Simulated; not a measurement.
# CuI (single layer cut from the bulk crystal) (one layer): bands on a dense mesh

Is CuI (single layer cut from the bulk crystal) (one layer) a metal, and what do its states look like over the zone? Levels and slopes are computed on a dense mesh; the geometry is as given.

Computed with an electronic-structure code (DFT PBE, scalar-relativistic, plane waves, PAW; levels and slopes on a dense k mesh at the converged density, unless a step's input says otherwise).

### 1 The starting structure

The structure is tetragonal, space group P4/nmm (No. 129). The conventional cell has a = 4.090 Å, b = 4.090 Å, c = 16.367 Å, α = 90.00°, β = 90.00°, γ = 90.00°. Cu (site symmetry -4m2) has 4 I at 2.65 Å and 4 Cu at 2.89 Å as nearest neighbours. Around I (site symmetry 4mm) lie 4 Cu at 2.65 Å.

Structure file:

```
CELL_PARAMETERS angstrom
4.09020 0.00000 0.00000
0.00000 4.09020 0.00000
0.00000 0.00000 16.36700
ATOMIC_POSITIONS crystal
Cu 0.50000 0.50000 0.50000
Cu 0.00000 0.00000 0.50000
I 0.50000 0.00000 0.60286
I 0.00000 0.50000 0.39714
```

The structure comes from the Materials Project (structure only) and is not relaxed.

### 2 Self-consistency and the dense mesh

File input.yaml:

```yaml
crystal:
  lattice:
    - [4.09019619, 0.0, 0.0]
    - [0.0, 4.09019619, 0.0]
    - [0.0, 0.0, 16.36699922]
  atoms:
    - { symbol: Cu, position: [0.5, 0.5, 0.5] }
    - { symbol: Cu, position: [0.0, 0.0, 0.5] }
    - { symbol: I, position: [0.5, 0.0, 0.60285939] }
    - { symbol: I, position: [0.0, 0.5, 0.39714061] }
basis:
  ecutwfc: 420
kpoints:
  mp_grid: { grid: [16, 16, 1] }
hamiltonian:
  xc: pbe
scf:
  occupations: { method: gaussian, width: 0.05 }
output:
  forces: true
  eigenvalues: true
  eigenstates:
    nscf_kmesh: { grid: [52, 52, 1] }
    top_band: c6
    de_dk: true
    localisation: true
checkpoint:
  write: ck
  compress: false
  write_wavefunctions: false
  write_every: 100000
```

Command:

```bash
$ dft run input.yaml --threads 1 --pin off --max-ram 3072MiB --backend cpu --events-out ev --progress --plain --runs-dir out
```

What it wrote (excerpt; [...] marks lines left out):

```text
Warning: RAYON_NUM_THREADS=1 ignored (pool sized by the plan → 1); use --threads N
[...]
Pseudopotentials: kind: paw
Pseudopotential: Cu, paw, valence charge 19, recommended cutoff 420 eV (normal), Cu.paw
Pseudopotential: I, paw, valence charge 17, recommended cutoff 420 eV (normal), I.paw
Functional definition: PBE
[...]
Crystal: 4 atoms, lattice volume = 273.815 Å³
Basis set: ecut = 420 eV, 5367 PW (Γ), exchange–correlation on 60×60×240 points (8 copies of the dense FFT grid, shifted against one another)
Bands: 44, of which v1, the nominal top of the filled ones, is band 36 counted from 1 (35 counted from 0)
Symmetry: 16 space group operations
Space group: P4/nmm (ITA 129), of the structure as read, at distance tolerance 6.5e-5 Å
k-points: 45 of 256
[...]
SCF iter   1: F=—  HF=-28276.703641 eV  |F-HF|=—  |Δ(HF+E_count)|=         —  Δρ=1.01e-3  dr2=5.17e-3  ethr=1.77e-3  ⟨swp⟩=11.6  Hψ=10212  notcnv=0  defer=9
[...]
SCF iter  11: F=-28276.709113 eV  HF=-28276.709113 eV  |F-HF|=0.00e0  |Δ(HF+E_count)|=  8.37e-11  Δρ=6.45e-8  dr2=7.88e-12  ethr=1.00e-12  ⟨swp⟩=15.0  Hψ=12475  notcnv=0
[...]
NSCF: frozen V_eff on 378 k-points
SCF converged after 11 iterations
Free energy (F): -28276.709113 eV
[...]
E sigma→0 (E₀):  -28276.709113 eV
Fermi energy:    1.479320 eV
[...]
--- Forces (eV/Å), atoms counted from 1 ---
  atom   1  Cu     0.00000000     0.00000000     0.00000000
  atom   2  Cu     0.00000000     0.00000000     0.00000000
  atom   3  I      0.00000000    -0.00000000     0.21364687
  atom   4  I      0.00000000     0.00000000    -0.21364687
[...]
--- Band table (eV; the first three rows and the last of 45) ---
[...]
```

It took 5 min on 1 thread of Arm Neoverse V1, shared host; peak memory 2 GiB.

The time includes the short passes below, which read the saved density.

### 3 What the table of eigenstates holds

Levels at named points, in eV from the valence-band top, on the 52×52×1 mesh:

```csv
band,Γ,M,X,lowest,highest
34,-0.99,-1.52,-0.79,-1.52,-0.68
36,0.00,-0.88,-0.31,-0.88,0.00
35,0.00,-0.88,-0.31,-0.88,0.00
37,2.14,3.42,2.95,2.14,3.74
```

### 4 Curvature at the band extrema

A second pass solves small stars of points around each extremum from the saved density; its log was not kept.

File input.yaml:

```yaml
crystal:
  lattice:
    - [4.09019619, 0.0, 0.0]
    - [0.0, 4.09019619, 0.0]
    - [0.0, 0.0, 16.36699922]
  atoms:
    - { symbol: Cu, position: [0.5, 0.5, 0.5] }
    - { symbol: Cu, position: [0.0, 0.0, 0.5] }
    - { symbol: I, position: [0.5, 0.0, 0.60285939] }
    - { symbol: I, position: [0.0, 0.5, 0.39714061] }
basis:
  ecutwfc: 420
kpoints:
  mp_grid: { grid: [16, 16, 1] }
hamiltonian:
  xc: pbe
scf:
  occupations: { method: gaussian, width: 0.05 }
checkpoint:
  read: start.run
  post_process_only: true
output:
  eigenstates:
    kpoints:
      - [0.0, 0.0, 0.0]
      - [0.0078117, 0.0, 0.0]
      - [-0.0078117, 0.0, 0.0]
      - [0.0, 0.0078117, 0.0]
      - [0.0, -0.0078117, 0.0]
      - [0.0, 0.0, 0.0]
      - [0.0078117, 0.0, 0.0]
      - [-0.0078117, 0.0, 0.0]
      - [0.0, 0.0078117, 0.0]
      - [0.0, -0.0078117, 0.0]
      - [0.0, 0.3846154, 0.0]
      - [0.0078117, 0.3846154, 0.0]
      - [-0.0078117, 0.3846154, 0.0]
      - [0.0, 0.3924271, 0.0]
      - [0.0, 0.3768037, 0.0]
    top_band: c6
    de_dk: true
```

Valence band: one maximum at Γ, two bands meeting there, with masses along x of 0.39 and over 10 mₑ.

Conduction band: one minimum at Γ, mass 0.34 mₑ in all directions; four equivalent minima on the Γ–X line, 0.67 eV above the edge, principal masses 0.41 and 0.72 mₑ.

### 5 Results

```
         quantity                                                                                  value
              gap                                                                        2.14 eV, direct
      valence top  one maximum at Γ, two bands meeting there, with masses along x of 0.39 and over 10 mₑ
conduction bottom                                       one minimum at Γ, mass 0.34 mₑ in all directions
```

What this shows: The gap is direct, 2.14 eV at this level of theory. Spin-orbit coupling is left out; with I it can split, shift or remove band edges.

These are semilocal Kohn-Sham gaps, which aren't the measured quantity. Such gaps usually fall short of the measured ones; spin-orbit coupling, left out here, narrows gaps with I, so the two errors partly cancel.
